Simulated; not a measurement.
**KCdF3: F on a K site**

Aim: put F on a K site into a supercell of KCdF3, relax it, and see where its spin, its levels and any extra charge sit.

Program: an electronic-structure code. Level of theory: DFT PBE, scalar-relativistic, plane waves, PAW. These are calculated values, not measurements.

1 further run of the same task is left out (it didn't finish).

**1. The structure to begin with**

The structure is cubic, space group Pm-3m (No. 221). Conventional cell: a = 4.382 Å, b = 4.382 Å, c = 4.382 Å, α = 90.00°, β = 90.00°, γ = 90.00°. Around K (site symmetry m-3m) lie 12 F at 3.10 Å. Around Cd (site symmetry m-3m) lie 6 F at 2.19 Å. Around F (site symmetry 4/mmm) lie 2 Cd at 2.19 Å and 4 K at 3.10 Å.

Coordinates:

```cif
data_structure
_symmetry_space_group_name_H-M 'P 1'
_symmetry_Int_Tables_number 1
_cell_length_a 8.7642
_cell_length_b 8.7642
_cell_length_c 8.7642
_cell_angle_alpha 90.000
_cell_angle_beta 90.000
_cell_angle_gamma 90.000
_cell_volume 673.18
loop_
_atom_site_label
_atom_site_type_symbol
_atom_site_fract_x
_atom_site_fract_y
_atom_site_fract_z
_atom_site_occupancy
K1 K 0.00000 0.00000 0.00000 1
K2 K 0.00000 0.00000 0.50000 1
K3 K 0.00000 0.50000 0.00000 1
K4 K 0.00000 0.50000 0.50000 1
K5 K 0.50000 0.00000 0.00000 1
K6 K 0.50000 0.00000 0.50000 1
K7 K 0.50000 0.50000 0.00000 1
K8 K 0.50000 0.50000 0.50000 1
Cd1 Cd 0.25000 0.25000 0.25000 1
Cd2 Cd 0.25000 0.25000 0.75000 1
Cd3 Cd 0.25000 0.75000 0.25000 1
Cd4 Cd 0.25000 0.75000 0.75000 1
Cd5 Cd 0.75000 0.25000 0.25000 1
Cd6 Cd 0.75000 0.25000 0.75000 1
Cd7 Cd 0.75000 0.75000 0.25000 1
Cd8 Cd 0.75000 0.75000 0.75000 1
F1 F 0.00000 0.25000 0.25000 1
F2 F 0.00000 0.25000 0.75000 1
F3 F 0.00000 0.75000 0.25000 1
F4 F 0.00000 0.75000 0.75000 1
F5 F 0.50000 0.25000 0.25000 1
F6 F 0.50000 0.25000 0.75000 1
F7 F 0.50000 0.75000 0.25000 1
F8 F 0.50000 0.75000 0.75000 1
F9 F 0.25000 0.00000 0.25000 1
F10 F 0.25000 0.00000 0.75000 1
F11 F 0.25000 0.50000 0.25000 1
F12 F 0.25000 0.50000 0.75000 1
F13 F 0.75000 0.00000 0.25000 1
F14 F 0.75000 0.00000 0.75000 1
F15 F 0.75000 0.50000 0.25000 1
F16 F 0.75000 0.50000 0.75000 1
F17 F 0.25000 0.25000 0.00000 1
F18 F 0.25000 0.25000 0.50000 1
F19 F 0.25000 0.75000 0.00000 1
F20 F 0.25000 0.75000 0.50000 1
F21 F 0.75000 0.25000 0.00000 1
F22 F 0.75000 0.25000 0.50000 1
F23 F 0.75000 0.75000 0.00000 1
F24 F 0.75000 0.75000 0.50000 1
```

The runs take a perfect supercell of 40 atoms; the defect goes to fractional position (0.000, 0.000, 0.000).

**2. The perfect supercell**

input.yaml reads:

```yaml
crystal:
  lattice:
    - [8.764178, 0.0, 0.0]
    - [0.0, 8.764178, 0.0]
    - [0.0, 0.0, 8.764178]
  atoms:
    - { symbol: K, position: [0.0, 0.0, 0.0] }
    - { symbol: K, position: [0.0, 0.0, 0.5] }
    - { symbol: K, position: [0.0, 0.5, 0.0] }
    - { symbol: K, position: [0.0, 0.5, 0.5] }
    - { symbol: K, position: [0.5, 0.0, 0.0] }
    - { symbol: K, position: [0.5, 0.0, 0.5] }
    - { symbol: K, position: [0.5, 0.5, 0.0] }
    - { symbol: K, position: [0.5, 0.5, 0.5] }
    - { symbol: Cd, position: [0.25, 0.25, 0.25] }
    - { symbol: Cd, position: [0.25, 0.25, 0.75] }
    - { symbol: Cd, position: [0.25, 0.75, 0.25] }
    - { symbol: Cd, position: [0.25, 0.75, 0.75] }
    - { symbol: Cd, position: [0.75, 0.25, 0.25] }
    - { symbol: Cd, position: [0.75, 0.25, 0.75] }
    - { symbol: Cd, position: [0.75, 0.75, 0.25] }
    - { symbol: Cd, position: [0.75, 0.75, 0.75] }
    - { symbol: F, position: [0.0, 0.25, 0.25] }
    - { symbol: F, position: [0.0, 0.25, 0.75] }
    - { symbol: F, position: [0.0, 0.75, 0.25] }
    - { symbol: F, position: [0.0, 0.75, 0.75] }
    - { symbol: F, position: [0.5, 0.25, 0.25] }
    - { symbol: F, position: [0.5, 0.25, 0.75] }
    - { symbol: F, position: [0.5, 0.75, 0.25] }
    - { symbol: F, position: [0.5, 0.75, 0.75] }
    - { symbol: F, position: [0.25, 0.0, 0.25] }
    - { symbol: F, position: [0.25, 0.0, 0.75] }
    - { symbol: F, position: [0.25, 0.5, 0.25] }
    - { symbol: F, position: [0.25, 0.5, 0.75] }
    - { symbol: F, position: [0.75, 0.0, 0.25] }
    - { symbol: F, position: [0.75, 0.0, 0.75] }
    - { symbol: F, position: [0.75, 0.5, 0.25] }
    - { symbol: F, position: [0.75, 0.5, 0.75] }
    - { symbol: F, position: [0.25, 0.25, 0.0] }
    - { symbol: F, position: [0.25, 0.25, 0.5] }
    - { symbol: F, position: [0.25, 0.75, 0.0] }
    - { symbol: F, position: [0.25, 0.75, 0.5] }
    - { symbol: F, position: [0.75, 0.25, 0.0] }
    - { symbol: F, position: [0.75, 0.25, 0.5] }
    - { symbol: F, position: [0.75, 0.75, 0.0] }
    - { symbol: F, position: [0.75, 0.75, 0.5] }
basis:
  ecutwfc: 420
  fft_grid_basis: typed
kpoints:
  mp_grid: { grid: [2, 2, 2] }
hamiltonian:
  xc: pbe
scf:
  occupations: { method: gaussian, width: 0.05 }
output:
  forces: true
  stress: false
  eigenvalues: true
  bader: false
  write_density: true
  volumetric_format: npy
```

Started as:

```console
dft run input.yaml --threads 4 --pin off --max-ram 10240MiB --backend cpu --events-out ev --progress --plain --runs-dir out
```

The program printed (excerpt; [...] marks lines left out):

```text
Warning: RAYON_NUM_THREADS=4 ignored (pool sized by the plan → 4); use --threads N
[...]
Pseudopotentials: kind: paw
Pseudopotential: K, paw, valence charge 9, recommended cutoff 420 eV (normal), K.paw
Pseudopotential: Cd, paw, valence charge 20, recommended cutoff 420 eV (normal), Cd.paw
Pseudopotential: F, paw, valence charge 7, recommended cutoff 420 eV (normal), F.paw
Functional definition: PBE
[...]
Crystal: 40 atoms, lattice volume = 673.184 Å³
Basis set: ecut = 420 eV, 13205 PW (Γ), exchange–correlation on 120×120×120 points (8 copies of the dense FFT grid, shifted against one another)
Bands: 240, of which v1, the nominal top of the filled ones, is band 200 counted from 1 (199 counted from 0)
[...]
SCF iter   7: F=-97768.619403 eV  HF=-97768.619403 eV  |F-HF|=2.64e-8  |Δ(HF+E_count)|=   2.95e-7  Δρ=4.06e-6  dr2=5.43e-8  ethr=2.50e-11  ⟨swp⟩=8.2  Hψ=4581  notcnv=0
[...]
SCF converged after 7 iterations
Free energy (F): -97768.619403 eV
[...]
E sigma→0 (E₀):  -97768.619403 eV
Fermi energy:    5.651667 eV
[...]
--- Forces (eV/Å), atoms counted from 1 ---
  atom   1  K      0.00000000    -0.00000000    -0.00000000
  atom   2  K      0.00000000     0.00000000    -0.00000000
  atom   3  K      0.00000000    -0.00000000     0.00000000
  atom   4  K      0.00000000    -0.00000000    -0.00000000
  atom   5  K      0.00000000     0.00000000     0.00000000
  atom   6  K      0.00000000     0.00000000     0.00000000
  atom   7  K      0.00000000    -0.00000000     0.00000000
  atom   8  K      0.00000000    -0.00000000    -0.00000000
[...]
--- Band table (eV) ---
[...]
```

Wall time 11 s (4 threads of Arm Neoverse V1, shared host); peak memory 2.6 GiB.

**3. Relaxing the defect cell**

Atoms within 3.2 Å of the site are nudged at random by about 0.03 Å and given small starting moments, so that symmetry and spin can break.

input.yaml reads:

```yaml
crystal:
  lattice:
    - [8.764178, 0.0, 0.0]
    - [0.0, 8.764178, 0.0]
    - [0.0, 0.0, 8.764178]
  atoms:
    - { symbol: F, position: [-0.0047340009, 0.0052688162, -0.0034644013], spin: 0.5 }
    - { symbol: K, position: [0.0, 0.0, 0.5] }
    - { symbol: K, position: [0.0, 0.5, 0.0] }
    - { symbol: K, position: [0.0, 0.5, 0.5] }
    - { symbol: K, position: [0.5, 0.0, 0.0] }
    - { symbol: K, position: [0.5, 0.0, 0.5] }
    - { symbol: K, position: [0.5, 0.5, 0.0] }
    - { symbol: K, position: [0.5, 0.5, 0.5] }
    - { symbol: Cd, position: [0.25, 0.25, 0.25] }
    - { symbol: Cd, position: [0.25, 0.25, 0.75] }
    - { symbol: Cd, position: [0.25, 0.75, 0.25] }
    - { symbol: Cd, position: [0.25, 0.75, 0.75] }
    - { symbol: Cd, position: [0.75, 0.25, 0.25] }
    - { symbol: Cd, position: [0.75, 0.25, 0.75] }
    - { symbol: Cd, position: [0.75, 0.75, 0.25] }
    - { symbol: Cd, position: [0.75, 0.75, 0.75] }
    - { symbol: F, position: [0.003217312, 0.248247491, 0.2521168907], spin: 0.5 }
    - { symbol: F, position: [-0.000348456, 0.2524483978, 0.7500202394], spin: 0.5 }
    - { symbol: F, position: [-0.0031153291, 0.7530525918, 0.2486126343], spin: 0.5 }
    - { symbol: F, position: [-0.0062317089, 0.7455441048, 0.7532523877], spin: 0.5 }
    - { symbol: F, position: [0.5, 0.25, 0.25] }
    - { symbol: F, position: [0.5, 0.25, 0.75] }
    - { symbol: F, position: [0.5, 0.75, 0.25] }
    - { symbol: F, position: [0.5, 0.75, 0.75] }
    - { symbol: F, position: [0.2456571264, -0.0034467002, 0.2499915459], spin: 0.5 }
    - { symbol: F, position: [0.248768352, 0.0001453195, 0.7519621745], spin: 0.5 }
    - { symbol: F, position: [0.25, 0.5, 0.25] }
    - { symbol: F, position: [0.25, 0.5, 0.75] }
    - { symbol: F, position: [0.7465225937, 0.0072496654, 0.249439964], spin: 0.5 }
    - { symbol: F, position: [0.7471621274, -0.0012373279, 0.746449385], spin: 0.5 }
    - { symbol: F, position: [0.75, 0.5, 0.25] }
    - { symbol: F, position: [0.75, 0.5, 0.75] }
    - { symbol: F, position: [0.2539399323, 0.2401353179, -0.0021706046], spin: 0.5 }
    - { symbol: F, position: [0.25, 0.25, 0.5] }
    - { symbol: F, position: [0.2520148457, 0.7454810096, 0.0031581985], spin: 0.5 }
    - { symbol: F, position: [0.25, 0.75, 0.5] }
    - { symbol: F, position: [0.7488835769, 0.2514364783, -0.0075475859], spin: 0.5 }
    - { symbol: F, position: [0.75, 0.25, 0.5] }
    - { symbol: F, position: [0.7524399267, 0.749363987, -0.0028871552], spin: 0.5 }
    - { symbol: F, position: [0.75, 0.75, 0.5] }
magnetization:
  spin_polarized: true
basis:
  ecutwfc: 420
  fft_grid_basis: typed
kpoints:
  mp_grid: { grid: [2, 2, 2] }
hamiltonian:
  xc: pbe
scf:
  occupations: { method: gaussian, width: 0.05 }
output:
  forces: true
  stress: false
  eigenvalues: false
  bader: false
  write_density: false
  volumetric_format: npy
  populations: true
relax:
  adjacent_minimum: "off"
  max_steps: 30
  f_tol: 0.05
```

Started as:

```console
dft run input.yaml --threads 4 --pin off --max-ram 10240MiB --backend cpu --events-out ev --progress --plain --runs-dir out
```

The program printed:

```text
settings of this run that can trade accuracy for cost: output.eigenvalues: false. Do not mix this run's numbers with those of runs without the same settings; the input reference describes each key
Warning: RAYON_NUM_THREADS=4 ignored (pool sized by the plan → 4); use --threads N
Engine: dft, aarch64-unknown-linux-gnu
Pseudopotentials: kind: paw
Pseudopotential: F, paw, valence charge 7, recommended cutoff 420 eV (normal), F.paw
Pseudopotential: K, paw, valence charge 9, recommended cutoff 420 eV (normal), K.paw
Pseudopotential: Cd, paw, valence charge 20, recommended cutoff 420 eV (normal), Cd.paw
Functional definition: PBE
  parameter kappa = 0.804
  parameter beta = 0.06672455060314922
  exchange = pbe_x(kappa = kappa, mu = beta*pi^2/3)
  correlation = pbe_c(beta = beta)
Crystal: 40 atoms, lattice volume = 673.184 Å³
Basis set: ecut = 420 eV, 13205 PW (Γ), exchange–correlation on 120×120×120 points (8 copies of the dense FFT grid, shifted against one another)
Bands: 243, of which v1, the nominal top of the filled ones, is band 199 counted from 1 (198 counted from 0)
Symmetry: 1 space group operations
Space group: P1 (ITA 1), of the structure as read, at distance tolerance 8.8e-5 Å
Magnetic group: BNS 1.1 (UNI 1), of the structure as read, at distance tolerance 8.8e-5 Å
k-points: 8
Non-local potential: F, projectors of the file, l = 0: 2, l = 1: 2, l = 2: 1
Non-local potential: K, projectors of the file, l = 0: 3, l = 1: 2, l = 2: 2
Non-local potential: Cd, projectors of the file, l = 0: 3, l = 1: 2, l = 2: 2, l = 3: 1
PAW form: soft (Blöchl's): semilocal exchange-correlation on the pseudo side does not see the compensation charge
PAW one-centre angular grid: F, 110 points (default); XC on 64 Gauss nodes
PAW one-centre angular grid: K, 110 points (default); XC on 64 Gauss nodes
PAW one-centre angular grid: Cd, 590 points (default); XC on 64 Gauss nodes
Starting moments: Σ|m| = 6.5 μB on 13 of 40 sites
Initial wavefunctions: pseudopotential atomic-orbital guess
Functional: x = pbe(κ = 0.804, μ = 0.2195149727645171), c = pbe(β = 0.06672455060314922)
SCF iter   1: F=—  HF=-97123.749608 eV  |F-HF|=—  |Δ(HF+E_count)|=         —  Δρ=1.37e-1 (↑1.37e-1 ↓1.11e-1)  dr2=5.31e2  dr2_m=2.89e0  M=0.190 μB ∫|m|=1.674 μB  β_m=0.30  ethr=3.10e-3  ⟨swp⟩=9.3  Hψ=18963  notcnv=0  defer=11
preconditioner: auto → Resta (q_TF=auto, 2.499 Å⁻¹)  ε∞=3.9  [insulator: Δε(μ)=0.089 eV  Ē_g=14.987 eV  σ=0.050 eV  W_gap=0.61  n_scr=178 (ndim 8)  ℏωp=25.6 eV  f_vac=0.088  D(μ)=5.04/eV (n_scr^D=18)  ε∞_Penn≈3.9]
spin=Collinear: Resta preconditioning applied to the charge; magnetization (m = ρ↑ − ρ↓) channel mixes plain (no charge-response kernel on spin).
SCF iter   2: F=—  HF=-97055.431057 eV  |F-HF|=—  |Δ(HF+E_count)|=    6.83e1  Δρ=6.01e-2 (↑5.76e-2 ↓6.01e-2)  dr2=7.72e1  dr2_m=9.40e-1  M=1.994 μB ∫|m|=2.596 μB  β_m=0.30  ethr=3.10e-3  ⟨swp⟩=3.3  Hψ=9937  notcnv=0  defer=580
SCF iter   3: F=—  HF=-97036.293128 eV  |F-HF|=—  |Δ(HF+E_count)|=    1.91e1  Δρ=3.32e-2 (↑3.03e-2 ↓3.32e-2)  dr2=2.50e1  dr2_m=9.50e-1  M=0.752 μB ∫|m|=1.436 μB  β_m=0.30  ethr=3.10e-3  ⟨swp⟩=3.0  Hψ=7427  notcnv=0  defer=604
SCF iter   4: F=—  HF=-97035.500692 eV  |F-HF|=—  |Δ(HF+E_count)|=   7.92e-1  Δρ=6.17e-2 (↑1.46e-2 ↓6.17e-2)  dr2=3.90e1  dr2_m=4.98e0  M=2.242 μB ∫|m|=2.813 μB  β_m=0.30  ethr=3.10e-3  ⟨swp⟩=3.2  Hψ=7692  notcnv=0  defer=604
SCF iter   5: F=—  HF=-97031.917190 eV  |F-HF|=—  |Δ(HF+E_count)|=    3.58e0  Δρ=3.01e-2 (↑1.33e-2 ↓3.01e-2)  dr2=1.19e1  dr2_m=8.49e-1  M=0.750 μB ∫|m|=1.207 μB  β_m=0.30  ethr=3.10e-3  ⟨swp⟩=3.3  Hψ=7618  notcnv=0  defer=592
SCF iter   6: F=—  HF=-97030.008028 eV  |F-HF|=—  |Δ(HF+E_count)|=    1.91e0  Δρ=1.92e-2 (↑8.98e-3 ↓1.92e-2)  dr2=6.20e0  dr2_m=4.33e-1  M=0.749 μB ∫|m|=1.126 μB  β_m=0.30  ethr=2.98e-3  ⟨swp⟩=2.0  Hψ=6748  notcnv=0  defer=594
Mixer restart at iter 6: flushing history
[... 71 lines left out ...]
SCF iter  77: F=-97029.926079 eV  HF=-97029.956227 eV  |F-HF|=3.01e-2  |Δ(HF+E_count)|=   1.47e-3  Δρ=2.24e-3 (↑5.56e-4 ↓2.24e-3)  dr2=3.86e-2  dr2_m=7.92e-3  M=-0.094 μB ∫|m|=2.070 μB  ethr=1.38e-8  ⟨swp⟩=1.0  Hψ=13190  notcnv=0
Mixer restart at iter 77: flushing history
iteration 77: the SCF's residuals had fallen too slowly under its mixing. It goes on by minimising its free energy, and can end on another state than longer mixing would; under `scf.algorithm: density_mixing` no SCF does so, but by `scf.convergence.dm_fallback`
SCF iter  78: F=—  HF=-97029.958481 eV  |F-HF|=—  |Δ(HF+E_count)|=   2.25e-3  Δρ=1.39e-3 (↑1.39e-3 ↓7.89e-4)  dr2=3.38e-2  dr2_m=2.37e-3  M=-0.156 μB ∫|m|=2.045 μB  ethr=1.38e-8  ⟨swp⟩=1.0  Hψ=16539  notcnv=0
SCF iter  79: F=—  HF=-97029.955697 eV  |F-HF|=—  |Δ(HF+E_count)|=   2.78e-3  Δρ=1.23e-3 (↑2.79e-4 ↓1.23e-3)  dr2=1.22e-2  dr2_m=2.20e-3  M=-0.270 μB ∫|m|=2.056 μB  ethr=1.38e-8  ⟨swp⟩=1.0  Hψ=12716  notcnv=0
SCF iter  80: F=—  HF=-97029.955797 eV  |F-HF|=—  |Δ(HF+E_count)|=   1.00e-4  Δρ=8.58e-5 (↑8.58e-5 ↓8.17e-5)  dr2=4.96e-5  dr2_m=2.75e-5  M=-0.208 μB ∫|m|=2.062 μB  ethr=1.38e-8  ⟨swp⟩=1.4  Hψ=12861  notcnv=0
SCF iter  81: F=—  HF=-97029.957428 eV  |F-HF|=—  |Δ(HF+E_count)|=   1.63e-3  Δρ=1.30e-4 (↑1.30e-4 ↓2.64e-5)  dr2=4.30e-5  dr2_m=2.39e-5  M=-0.201 μB ∫|m|=2.062 μB  ethr=1.25e-8  ⟨swp⟩=1.5  Hψ=13211  notcnv=0
SCF iter  82: F=—  HF=-97029.958621 eV  |F-HF|=—  |Δ(HF+E_count)|=   1.19e-3  Δρ=1.79e-4 (↑1.16e-4 ↓1.79e-4)  dr2=2.76e-4  dr2_m=6.55e-5  M=-0.212 μB ∫|m|=2.062 μB  ethr=1.08e-8  ⟨swp⟩=1.0  Hψ=12543  notcnv=0
SCF iter  83: F=—  HF=-97029.959314 eV  |F-HF|=—  |Δ(HF+E_count)|=   6.92e-4  Δρ=9.67e-5 (↑3.20e-5 ↓9.67e-5)  dr2=2.81e-5  dr2_m=1.63e-5  M=-0.201 μB ∫|m|=2.062 μB  ethr=1.08e-8  ⟨swp⟩=1.2  Hψ=12537  notcnv=0
SCF iter  84: F=—  HF=-97029.959741 eV  |F-HF|=—  |Δ(HF+E_count)|=   4.28e-4  Δρ=1.32e-4 (↑4.09e-5 ↓1.32e-4)  dr2=1.47e-4  dr2_m=2.11e-5  M=-0.196 μB ∫|m|=2.062 μB  ethr=7.05e-9  ⟨swp⟩=1.0  Hψ=12532  notcnv=0
SCF iter  85: F=-97029.959750 eV  HF=-97029.959764 eV  |F-HF|=1.49e-5  |Δ(HF+E_count)|=   2.31e-5  Δρ=3.47e-5 (↑2.91e-5 ↓3.47e-5)  dr2=1.75e-5  dr2_m=2.77e-6  M=-0.205 μB ∫|m|=2.062 μB  ethr=7.05e-9  ⟨swp⟩=1.0  Hψ=10178  notcnv=0
SCF iter  86: F=-97029.959750 eV  HF=-97029.959764 eV  |F-HF|=1.49e-5  |Δ(HF+E_count)|=  4.95e-10  Δρ=3.47e-5 (↑2.91e-5 ↓3.47e-5)  dr2=1.75e-5  dr2_m=2.77e-6  M=-0.205 μB ∫|m|=2.062 μB  ethr=4.40e-9  ⟨swp⟩=1.0  Hψ=10823  notcnv=0
at 21 of the mixer's solves, the last at iteration 75, it left a direction of its history that read negative out of its fit and stepped the other way along it
WARN: the net moment that the starting moments add up to was not kept: the SCF closed with a net magnetisation of 2.0e-1 μB in size, at most 0.1 of the 6.5 μB that the starting moments add up to as vectors. Its absolute magnetisation is 2.1e0 μB, where they sum to 6.5 μB in size (13 sites): that figure counts also what cancels out within the cell. The system's net moment may be that small; this SCF shows only that its start led to no larger one. To try another start: change the starting moments (crystal.atoms[].spin, magnetization.per_species, magnetization.initial_magnetization, or on a non-collinear deck that types none of these the spinor_matrix: blocks that start its atoms; where the total moment is fixed, keep their sum and leave initial_magnetization as it is; typed ones take the place of any that the run laid by itself, positive ones on a crystal's lanthanoids without a Hubbard term where scf.initial_density.shell_occupations: [] is typed); see also scf.mixing.spin_hold.
SCF 1 converged in 86 iterations: F = -97029.959750 eV  dr2 = 1.75e-5
relax step   1: F+E_penalty+E_count = -97029.95974957 eV  Δ(F+E_penalty+E_count) = +0.000e0 eV  max|allowed force component| = 7.189e-1 eV/Å  Δτ_max = 0.0000 Å  (86 SCF iters, dr2 threshold 6.25e-5 eV, accepted)
[... 59 lines left out ...]
relax step   2: F+E_penalty+E_count = -97030.82333043 eV  Δ(F+E_penalty+E_count) = -8.636e-1 eV  max|allowed force component| = 3.266e-1 eV/Å  Δτ_max = 0.1949 Å  (44 SCF iters, dr2 threshold 3.23e-5 eV, accepted)
[... 41 lines left out ...]
relax step   3: F+E_penalty+E_count = -97030.96003255 eV  Δ(F+E_penalty+E_count) = -1.367e-1 eV  max|allowed force component| = 1.063e-1 eV/Å  Δτ_max = 0.1096 Å  (35 SCF iters, dr2 threshold 6.67e-6 eV, accepted)
[... 41 lines left out ...]
iteration 38: the SCF's residuals had fallen too slowly under its mixing. It goes on by minimising its free energy, and can end on another state than longer mixing would; under `scf.algorithm: density_mixing` no SCF does so, but by `scf.convergence.dm_fallback`
[... 4 lines left out ...]
```

Wall time 50 min (4 threads of Arm Neoverse V1, shared host).

```csv
step,energy from step 1 (eV),largest force component (eV/Å)
1,0.000,0.719
2,-0.864,0.327
3,-1.000,0.106
```

The walk ended before the forces met the tolerance; the lowest geometry on it is used below, as a partly relaxed defect.

[end of part 1 of 3]
